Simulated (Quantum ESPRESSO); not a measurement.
IrRu under changes of volume

One of the cells (13.932 Å³/atom); the others are scaled copies at fixed shape and fractional positions:

```
CELL_PARAMETERS angstrom
1.34814 0.77835 4.42578
-1.34814 0.77835 4.42578
0.00000 -1.55670 4.42578
ATOMIC_POSITIONS crystal
Ir 0.00000 0.00000 0.00000
Ru 0.50000 0.50000 0.50000
```

The cell comes from a database or a generator and needn't be the stable form of this composition.

* Program: Quantum ESPRESSO 7.5
* Functional: PBEsol
* Potentials or basis: GBRV 1.5 PBEsol
* Cutoff: 612 eV
* Density cutoff: 4898 eV
* k mesh: 11 × 11 × 11
* Occupations: fermi-dirac, width 0.05 eV
* Spin: no spin polarisation

| volume (Å³/atom) | energy over the lowest point (meV/atom) | pressure (GPa) |
| --- | --- | --- |
| 13.096 | 31.50 | 17.9 |
| 13.375 | 8.29 | 8.8 |
| 13.654 | 0.00 | 0.8 |
| 13.932 | 4.92 | -6.4 |
| 14.211 | 21.56 | -12.7 |
| 14.490 | ? | ? |
| 14.768 | 84.72 | -23.2 |

Task: What does the run at 14.490 Å³/atom give?

Result: Energy over the lowest point 48.55 meV/atom; pressure -18.3 GPa.

Worked out: A Birch-Murnaghan fit of order 3 (a polynomial in V^(-2/3)) to the other rows has its minimum at 13.68 Å³/atom with B0 = V·E''(V) = 368 GPa and B' = 4.9 at fixed shape and positions, which overstates the stiffness. It gives 48.60 meV/atom at 14.490 Å³/atom, against the run's 48.55, and -dE/dV = -18.3 GPa, against -18.3.

Energies are extrapolated to zero smearing.

Time and hardware: 7 timed runs behind this (PBEsol single point; inputs of 2 atoms) took 54 to 64 s of wall time each (median 59 s), on 2 MPI ranks of Arm Neoverse V2. Launch command: `OMP_NUM_THREADS=1 mpirun -n 2 pw.x -nk 2 -in pw.in > pw.out`. The hosts were shared with other jobs.
